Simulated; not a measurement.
# C10H10Cl2Hf: single points with varied inputs

How do the results and run time of C10H10Cl2Hf respond when the settings are drawn wide?

Program: an electronic-structure code, Gaussian basis. Level of theory: the settings change from run to run. These are calculated values, not measurements.

## Step 1: The relaxed structure

The geometry comes from an earlier relaxation with PBE0-D4 in a triple-zeta def2 set; it is a stationary point, not always the lowest conformer. Hf takes a core potential in def2 sets; no spin-orbit term is included.

SMILES `[Cl][Hf]12345678([Cl])([C@H]9[C@@H]1[C@@H]2[C@@H]3[C@H]94)[C@H]1[C@@H]5[C@@H]6[C@@H]7[C@H]18`, 23 atoms, charge 0, spin multiplicity 1.

Atoms are counted from 1 here; the program's logs count them from 0.

Bond lengths: Cl1–Hf2 2.410 Å, Hf2–Cl3 2.410 Å, Hf2–C4 2.535 Å, Hf2–C5 2.498 Å, Hf2–C6 2.507 Å, Hf2–C7 2.521 Å, Hf2–C8 2.532 Å, Hf2–C9 2.507 Å, Hf2–C10 2.520 Å, Hf2–C11 2.532 Å, Hf2–C12 2.535 Å, Hf2–C13 2.498 Å, C4–C5 1.411 Å, C4–C8 1.405 Å, C4–H14 1.078 Å, C5–C6 1.417 Å, C5–H15 1.080 Å, C6–C7 1.405 Å and more. Angles: Cl1–Hf2–Cl3 99.6°, Cl1–Hf2–C4 78.7°, Cl1–Hf2–C5 98.6°, Cl1–Hf2–C6 130.4°, Cl1–Hf2–C7 126.8°, Cl1–Hf2–C8 94.4°, Cl1–Hf2–C9 111.1°, Cl1–Hf2–C10 81.7°, Cl1–Hf2–C11 83.0°, Cl1–Hf2–C12 113.1°, Cl1–Hf2–C13 134.3°, Cl3–Hf2–C4 113.2°, Cl3–Hf2–C5 134.3°, Cl3–Hf2–C6 111.0°, Cl3–Hf2–C7 81.7°, Cl3–Hf2–C8 83.1°, Cl3–Hf2–C9 130.3°, Cl3–Hf2–C10 126.8° and more.

## Step 2: CCSD(T)/def2-SVP

Options: charge +1, multiplicity 2, finite nuclei, the search for lower states set to full.

in.yaml

```yaml
crystal:
  periodic: [false, false, false]
  atoms:
    - {symbol: Cl, position_ang: [0.701912, -0.402132, -2.791015]}
    - {symbol: Hf, position_ang: [0.307897, -0.462068, -0.413866]}
    - {symbol: Cl, position_ang: [1.298234, -2.597728, 0.103484]}
    - {symbol: C, position_ang: [-2.054313, -0.646750, -1.314965]}
    - {symbol: C, position_ang: [-2.025697, 0.427857, -0.401184]}
    - {symbol: C, position_ang: [-1.803064, -0.109358, 0.891356]}
    - {symbol: C, position_ang: [-1.663105, -1.502032, 0.763729]}
    - {symbol: C, position_ang: [-1.811484, -1.833779, -0.603772]}
    - {symbol: C, position_ang: [0.680555, 1.790984, 0.620199]}
    - {symbol: C, position_ang: [1.487036, 1.762197, -0.530537]}
    - {symbol: C, position_ang: [2.502576, 0.797299, -0.329823]}
    - {symbol: C, position_ang: [2.326977, 0.241399, 0.948421]}
    - {symbol: C, position_ang: [1.186797, 0.832271, 1.533070]}
    - {symbol: H, position_ang: [-2.180888, -0.563675, -2.382474]}
    - {symbol: H, position_ang: [-2.179099, 1.469085, -0.642761]}
    - {symbol: H, position_ang: [-1.750911, 0.451797, 1.811726]}
    - {symbol: H, position_ang: [-1.448194, -2.197172, 1.560932]}
    - {symbol: H, position_ang: [-1.716441, -2.821919, -1.026850]}
    - {symbol: H, position_ang: [-0.173833, 2.430704, 0.780504]}
    - {symbol: H, position_ang: [1.342607, 2.348273, -1.425433]}
    - {symbol: H, position_ang: [3.255367, 0.514416, -1.049588]}
    - {symbol: H, position_ang: [2.924110, -0.543645, 1.384181]}
    - {symbol: H, position_ang: [0.792962, 0.613968, 2.514677]}
basis:
  gaussian: {orbitals: def2-SVP, nuclear_model: gaussian}
total_charge: 1
magnetization: {spin_polarized: true, initial_magnetization: 1}
hamiltonian: {xc: {name: HF}}
correlation: {method: ccsd_t}
scf: {lower_state_search: full}
```

Started as:

```sh
dft run in.yaml --threads 11 --pin off --events-out ev --progress --plain --max-ram 174080MiB --backend cuda --devices 0, --max-vram 75GiB
```

Standard output (excerpt; [...] marks lines left out):

```text
Functional definition: HF
  name "HF"
  cite "Fock, Z. Phys. 61, 126 (1930) doi:10.1007/BF01340294"
  parent pbe
[...]
2610 factors; integrals over basis functions are off by at most 1.4e-3 eV
[...]
mean field -36743.66658630 eV, -1350.3048412949 hartree, gradient 2.6e-6 eV, S^2 0.858992; 26 other end points of the search recorded, 0 dependent functions left out
determinant -36743.66658630 eV, -1350.3048412949 hartree, with singles and doubles -36795.19136535 eV, -1352.1983420001 hartree
determinant -36743.66645325 eV, -1350.3048364053 hartree, with singles and doubles -36795.19121615 eV, -1352.1983365171 hartree
determinant -36743.66560824 eV, -1350.3048053517 hartree, with singles and doubles -36795.18226044 eV, -1352.1980074010 hartree
determinant -36743.66521023 eV, -1350.3047907253 hartree, with singles and doubles -36795.19351271 eV, -1352.1984209142 hartree
determinant -36743.66512928 eV, -1350.3047877501 hartree, with singles and doubles -36795.18268044 eV, -1352.1980228355 hartree
determinant -36743.61549445 eV, -1350.3029637039 hartree, with singles and doubles -36795.26964755 eV, -1352.2012188180 hartree
determinant -36743.45302850 eV, -1350.2969931904 hartree, with singles and doubles -36794.87870667 eV, -1352.1868520054 hartree
determinant -36742.96331842 eV, -1350.2789966770 hartree, with singles and doubles -36794.79765965 eV, -1352.1838735824 hartree
[...]
determinant -36740.50021061 eV, -1350.1884791343 hartree, with singles and doubles -36792.85000101 eV, -1352.1122984478 hartree
determinant -36743.66658630 eV, -1350.3048412949 hartree, with singles and doubles -36795.24792488 eV, -1352.2004205244 hartree
determinant -36743.66645325 eV, -1350.3048364053 hartree, with singles and doubles -36795.24784665 eV, -1352.2004176497 hartree
determinant -36743.66560824 eV, -1350.3048053517 hartree, with singles and doubles -36795.24551594 eV, -1352.2003319976 hartree
determinant -36743.66521023 eV, -1350.3047907253 hartree, with singles and doubles -36795.24946879 eV, -1352.2004772622 hartree
determinant -36743.66512928 eV, -1350.3047877501 hartree, with singles and doubles -36795.24566772 eV, -1352.2003375753 hartree
determinant -36743.61549445 eV, -1350.3029637039 hartree, with singles and doubles -36795.27044626 eV, -1352.2012481698 hartree
determinant -36743.45302850 eV, -1350.2969931904 hartree, with singles and doubles -36794.88243427 eV, -1352.1869889922 hartree
determinant -36742.96331842 eV, -1350.2789966770 hartree, with singles and doubles -36794.81176178 eV, -1352.1843918263 hartree
20 core orbitals not correlated: weight in the atoms' cores, before any rotation towards them, 1.000 or more for the frozen orbitals, at most 0.000 for the correlated occupied ones
reference -36743.61549445 eV, -1350.3029637039 hartree; 38, 37 occupied and 200, 201 virtual orbitals, 2610 factors
second order -50.02761079 eV of doubles, -0.00000000 eV of singles
cycle   1  -51.65494988 eV  change    1.9e-6 eV  update   4.4e-6
perturbative correction -2.39603913 eV, -0.0880528139 hartree
Total energy: -36797.66648346 eV, -1352.2893009130 hartree
```

Wall time 4.6 min (1 × H100 with 11 threads of AMD EPYC 7R13, shared host); peak host memory 11 GiB.

⟨S²⟩ 0.877, T1 0.021. The spin excess of 0.13 shows a contaminated determinant.

## Step 3: B3LYP/def2-TZVP

Set apart from the defaults: multiplicity 3, restricted open-shell orbitals.

in.yaml: that of step 2 with these lines changed.

```diff
@@ -27,7 +27,5 @@
 basis:
-  gaussian: {orbitals: def2-SVP, nuclear_model: gaussian}
-total_charge: 1
-magnetization: {spin_polarized: true, initial_magnetization: 1}
-hamiltonian: {xc: {name: HF}}
-correlation: {method: ccsd_t}
-scf: {lower_state_search: full}
+  gaussian: {orbitals: def2-TZVP}
+magnetization: {spin_polarized: false, initial_magnetization: 2}
+hamiltonian: {xc: {name: B3LYP}}
+output: {forces: true}
```

The command is unchanged.

Standard output (excerpt; [...] marks lines left out):

```text
Functional definition: B3LYP
  name "B3LYP"
  cite "Stephens, Devlin, Chabalowski & Frisch, J. Phys. Chem. 98, 11623 (1994) doi:10.1021/j100096a001"
  cite "Becke, Phys. Rev. A 38, 3098 (1988) doi:10.1103/PhysRevA.38.3098"
  cite "Lee, Yang & Parr, Phys. Rev. B 37, 785 (1988) doi:10.1103/PhysRevB.37.785"
  cite "Vosko, Wilk & Nusair, Can. J. Phys. 58, 1200 (1980) doi:10.1139/p80-159"
[...]
3139 factors; their error is unknown
[...]
mean field -36892.57509898 eV, -1355.7771282021 hartree, gradient 1.5e-5 eV, S^2 2.000000; 10 other end points of the search recorded, 0 dependent functions left out
[...]
reference -36892.57546592 eV, -1355.7771416867 hartree; 59, 57 occupied and 425, 427 virtual orbitals, 3139 factors
Total energy: -36892.57546592 eV, -1355.7771416867 hartree
Atom 0 at     0.701912    -0.402132    -2.791015 Å, force     0.343148    -0.334106    -1.023786 eV/Å
[...]
Atom 13 at    -2.180888    -0.563675    -2.382474 Å, force    -0.053000     0.001523     0.071660 eV/Å
Atom 14 at    -2.179099     1.469085    -0.642761 Å, force    -0.066255    -0.083564    -0.014738 eV/Å
Atom 15 at    -1.750911     0.451797     1.811726 Å, force    -0.137742    -0.032668    -0.037570 eV/Å
Atom 16 at    -1.448194    -2.197172     1.560932 Å, force    -0.100956     0.050554    -0.060875 eV/Å
Atom 17 at    -1.716441    -2.821919    -1.026850 Å, force    -0.124245     0.032108     0.017574 eV/Å
Atom 18 at    -0.173833     2.430704     0.780504 Å, force     0.126903     0.054703     0.056926 eV/Å
Atom 19 at     1.342607     2.348273    -1.425433 Å, force     0.065444     0.003582     0.114269 eV/Å
Atom 20 at     3.255367     0.514416    -1.049588 Å, force     0.041698     0.086389     0.089399 eV/Å
Atom 21 at     2.924110    -0.543645     1.384181 Å, force    -0.009808     0.090729     0.007078 eV/Å
Atom 22 at     0.792962     0.613968     2.514677 Å, force     0.098973     0.037607    -0.031554 eV/Å
Dipole moment:    -0.471273     0.707048     0.633703 e Å
```

It took 25 s on 1 × H100 with 11 threads of AMD EPYC 7R13, shared host.

Largest force 1.715 eV/Å, dipole 5.09 D.

## Step 4: wB97X/def2-mTZVPP

Options: finite nuclei.

in.yaml: that of step 3 with these lines changed.

```diff
@@ -27,5 +27,4 @@
 basis:
-  gaussian: {orbitals: def2-TZVP}
-magnetization: {spin_polarized: false, initial_magnetization: 2}
-hamiltonian: {xc: {name: B3LYP}}
+  gaussian: {orbitals: def2-mTZVPP, nuclear_model: gaussian}
+hamiltonian: {xc: {name: wB97X}}
 output: {forces: true}
```

Same command.

Standard output (excerpt; [...] marks lines left out):

```text
Functional definition: wB97X
  name "wB97X"
  cite "Chai & Head-Gordon, J. Chem. Phys. 128, 084106 (2008) doi:10.1063/1.2834918"
  cite "Becke, J. Chem. Phys. 107, 8554 (1997) doi:10.1063/1.475007"
[...]
  # The coefficients of nought are those of the uniform gas.
[...]
      + exact_x_lr(omega)
[...]
      + integral(e_c_pw_opposite_spin*poly(b97_u_opposite, 1, cos1, cos2, cos3, cos4))
3119 factors; integrals over basis functions are off by at most 1.2e-3 eV
721 factors; integrals over basis functions are off by at most 4.6e-6 eV
[...]
mean field -36891.81310503 eV, -1355.7491254408 hartree, gradient 4.6e-5 eV, S^2 0.000000; 0 other end points of the search recorded, 0 dependent functions left out
[...]
reference -36891.81306246 eV, -1355.7491238764 hartree; 58, 58 occupied and 272, 272 virtual orbitals, 3119 factors
Total energy: -36891.81306246 eV, -1355.7491238764 hartree
[...]
Atom 13 at    -2.180888    -0.563675    -2.382474 Å, force    -0.006174     0.000837    -0.026665 eV/Å
Atom 14 at    -2.179099     1.469085    -0.642761 Å, force    -0.015834     0.023962    -0.005277 eV/Å
Atom 15 at    -1.750911     0.451797     1.811726 Å, force    -0.005325     0.014334     0.024849 eV/Å
Atom 16 at    -1.448194    -2.197172     1.560932 Å, force    -0.001850    -0.018790     0.019498 eV/Å
Atom 17 at    -1.716441    -2.821919    -1.026850 Å, force    -0.003648    -0.026794    -0.012048 eV/Å
Atom 18 at    -0.173833     2.430704     0.780504 Å, force    -0.014832     0.019837     0.005879 eV/Å
Atom 19 at     1.342607     2.348273    -1.425433 Å, force     0.002983     0.016561    -0.016468 eV/Å
Atom 20 at     3.255367     0.514416    -1.049588 Å, force     0.018921    -0.002219    -0.013376 eV/Å
Atom 21 at     2.924110    -0.543645     1.384181 Å, force     0.014297    -0.015232     0.009425 eV/Å
Atom 22 at     0.792962     0.613968     2.514677 Å, force    -0.000774     0.003199     0.024651 eV/Å
Dipole moment:    -0.428589     0.642877     0.576126 e Å
```

It took 11 s on 1 × H100 with 11 threads of AMD EPYC 7R13, shared host.

Largest force 0.375 eV/Å, dipole 4.63 D.

## Step 5: wB97M-V/def2-SVP

Options: multiplicity 3, high accuracy.

in.yaml: that of step 4 with these lines changed.

```diff
@@ -27,4 +27,5 @@
 basis:
-  gaussian: {orbitals: def2-mTZVPP, nuclear_model: gaussian}
-hamiltonian: {xc: {name: wB97X}}
-output: {forces: true}
+  gaussian: {orbitals: def2-SVP}
+magnetization: {spin_polarized: true, initial_magnetization: 2}
+hamiltonian: {xc: {name: wB97M-V}}
+accuracy: high
```

Started as:

```sh
dft run in.yaml --threads 11 --pin off --events-out ev --progress --plain --max-ram 174080MiB --backend cpu
```

Standard output (excerpt; [...] marks lines left out):

```text
Functional definition: wB97M-V
  name "wB97M-V"
  cite "Mardirossian & Head-Gordon, J. Chem. Phys. 144, 214110 (2016) doi:10.1063/1.4952647"
  cite "Becke, J. Chem. Phys. 107, 8554 (1997) doi:10.1063/1.475007"
  cite "Vydrov & Van Voorhis, J. Chem. Phys. 133, 244103 (2010) doi:10.1063/1.3521275"
  # Of w^i u^j: cxij and so on, Table III.
[...]
  gx(w, u) = 1 - cx + cx01*u + cx10*w
  gss(w, u) = css00 + css04*u^4 + css10*w + css20*w^2 + css43*w^4*u^3
  gos(w, u) = cos00 + cos10*w + (cos20 + cos21*u)*w^2 + (cos60 + cos61*u)*w^6
[...]
      + integral(e_c_pw_mod_opposite_spin*gos(b97_w_opposite, b97_u_opposite)) + vv10(b, c)
6330 factors; integrals over basis functions are off by at most 4.9e-8 eV
815 factors; integrals over basis functions are off by at most 2.6e-9 eV
[...]
mean field -36863.77527061 eV, -1354.7187540305 hartree, gradient 8.9e-8 eV, S^2 2.011507; 6 other end points of the search recorded, 0 dependent functions left out
reference -36863.77528080 eV, -1354.7187544050 hartree; 59, 57 occupied and 199, 201 virtual orbitals, 6330 factors
Total energy: -36863.77528080 eV, -1354.7187544050 hartree
```

It took 4.9 min on 11 threads of AMD EPYC 7R13, shared host; peak memory 6.6 GiB.

⟨S²⟩ 2.012.

## Step 6: r2SCAN0/def2-mTZVPP

Options: the search for lower states set to light.

in.yaml: that of step 5 with these lines changed.

```diff
@@ -27,5 +27,5 @@
 basis:
-  gaussian: {orbitals: def2-SVP}
-magnetization: {spin_polarized: true, initial_magnetization: 2}
-hamiltonian: {xc: {name: wB97M-V}}
-accuracy: high
+  gaussian: {orbitals: def2-mTZVPP}
+hamiltonian: {xc: {name: r2SCAN0}}
+scf: {lower_state_search: light}
+output: {forces: true}
```

Started as:

```sh
dft run in.yaml --threads 11 --pin off --events-out ev --progress --plain --max-ram 174080MiB --backend cuda --devices 0, --max-vram 75GiB
```

Standard output (excerpt; [...] marks lines left out):

```text
Functional definition: r2SCAN0
  name "r2SCAN0"
  cite "Bursch, Neugebauer, Ehlert & Grimme, J. Chem. Phys. 156, 134105 (2022) doi:10.1063/5.0086040"
  cite "Furness, Kaplan, Ning, Perdew & Sun, J. Phys. Chem. Lett. 11, 8208 (2020) doi:10.1021/acs.jpclett.0c02405"
  cite "Furness, Kaplan, Ning, Perdew & Sun, J. Phys. Chem. Lett. 11, 9248 (2020) doi:10.1021/acs.jpclett.0c03077"
  parent r2scan
[...]
3119 factors; integrals over basis functions are off by at most 1.2e-3 eV
[...]
mean field -36885.12093940 eV, -1355.5031928900 hartree, gradient 5.7e-5 eV, S^2 0.000000; 0 other end points of the search recorded, 0 dependent functions left out
[...]
reference -36885.12095091 eV, -1355.5031933130 hartree; 58, 58 occupied and 272, 272 virtual orbitals, 3119 factors
Total energy: -36885.12095091 eV, -1355.5031933130 hartree
[...]
Atom 13 at    -2.180888    -0.563675    -2.382474 Å, force     0.019688    -0.009936     0.128803 eV/Å
Atom 14 at    -2.179099     1.469085    -0.642761 Å, force     0.015989    -0.121778     0.027112 eV/Å
Atom 15 at    -1.750911     0.451797     1.811726 Å, force    -0.004237    -0.064936    -0.110746 eV/Å
Atom 16 at    -1.448194    -2.197172     1.560932 Å, force    -0.022645     0.081897    -0.095570 eV/Å
Atom 17 at    -1.716441    -2.821919    -1.026850 Å, force    -0.007431     0.115842     0.047379 eV/Å
Atom 18 at    -0.173833     2.430704     0.780504 Å, force     0.103717    -0.080003    -0.019693 eV/Å
Atom 19 at     1.342607     2.348273    -1.425433 Å, force     0.017426    -0.074109     0.107466 eV/Å
Atom 20 at     3.255367     0.514416    -1.049588 Å, force    -0.094855     0.031440     0.085688 eV/Å
Atom 21 at     2.924110    -0.543645     1.384181 Å, force    -0.077899     0.094524    -0.056900 eV/Å
Atom 22 at     0.792962     0.613968     2.514677 Å, force     0.048823     0.026482    -0.117775 eV/Å
Dipole moment:    -0.420485     0.630755     0.565253 e Å
```

It took 6.5 s on 1 × H100 with 11 threads of AMD EPYC 7R13, shared host.

Largest force 0.228 eV/Å, dipole 4.54 D.

## Step 7: BLYP/def2-SVP

This run has charge +1, multiplicity 2, restricted open-shell orbitals.

in.yaml: that of step 6 with these lines changed.

```diff
@@ -27,5 +27,6 @@
 basis:
-  gaussian: {orbitals: def2-mTZVPP}
-hamiltonian: {xc: {name: r2SCAN0}}
-scf: {lower_state_search: light}
+  gaussian: {orbitals: def2-SVP}
+total_charge: 1
+magnetization: {spin_polarized: false, initial_magnetization: 1}
+hamiltonian: {xc: {name: BLYP}}
 output: {forces: true}
```

Started as:

```sh
dft run in.yaml --threads 11 --pin off --events-out ev --progress --plain --max-ram 174080MiB --backend cpu
```

Standard output (excerpt; [...] marks lines left out):

```text
Functional definition: BLYP
  name "BLYP"
  cite "Becke, Phys. Rev. A 38, 3098 (1988) doi:10.1103/PhysRevA.38.3098"
  cite "Lee, Yang & Parr, Phys. Rev. B 37, 785 (1988) doi:10.1103/PhysRevB.37.785"
[...]
2864 factors; their error is unknown
[...]
mean field -36860.62227568 eV, -1354.6028836041 hartree, gradient 2.1e-5 eV, S^2 0.750000; 10 other end points of the search recorded, 0 dependent functions left out
[...]
reference -36860.62280120 eV, -1354.6029029165 hartree; 58, 57 occupied and 200, 201 virtual orbitals, 2864 factors
Total energy: -36860.62280120 eV, -1354.6029029165 hartree
Atom 0 at     0.701912    -0.402132    -2.791015 Å, force     0.052612    -0.052005    -0.132427 eV/Å
Atom 1 at     0.307897    -0.462068    -0.413866 Å, force     0.542381    -0.812537    -0.727276 eV/Å
[...]
Atom 13 at    -2.180888    -0.563675    -2.382474 Å, force    -0.235708     0.022319    -0.600182 eV/Å
Atom 14 at    -2.179099     1.469085    -0.642761 Å, force    -0.207268     0.560126    -0.139231 eV/Å
Atom 15 at    -1.750911     0.451797     1.811726 Å, force    -0.158580     0.279371     0.541412 eV/Å
Atom 16 at    -1.448194    -2.197172     1.560932 Å, force     0.017204    -0.399847     0.456370 eV/Å
Atom 17 at    -1.716441    -2.821919    -1.026850 Å, force    -0.106980    -0.618672    -0.241634 eV/Å
Atom 18 at    -0.173833     2.430704     0.780504 Å, force    -0.353971     0.493037     0.153262 eV/Å
Atom 19 at     1.342607     2.348273    -1.425433 Å, force    -0.016495     0.395970    -0.454524 eV/Å
Atom 20 at     3.255367     0.514416    -1.049588 Å, force     0.554185    -0.057362    -0.365783 eV/Å
Atom 21 at     2.924110    -0.543645     1.384181 Å, force     0.446813    -0.338310     0.310947 eV/Å
Atom 22 at     0.792962     0.613968     2.514677 Å, force    -0.130681    -0.050494     0.592224 eV/Å
Dipole moment:    -0.419577     0.629740     0.564227 e Å
```

Wall time 25 s (11 threads of AMD EPYC 7R13, shared host).

Largest force 1.434 eV/Å.

[end of part 1 of 2]
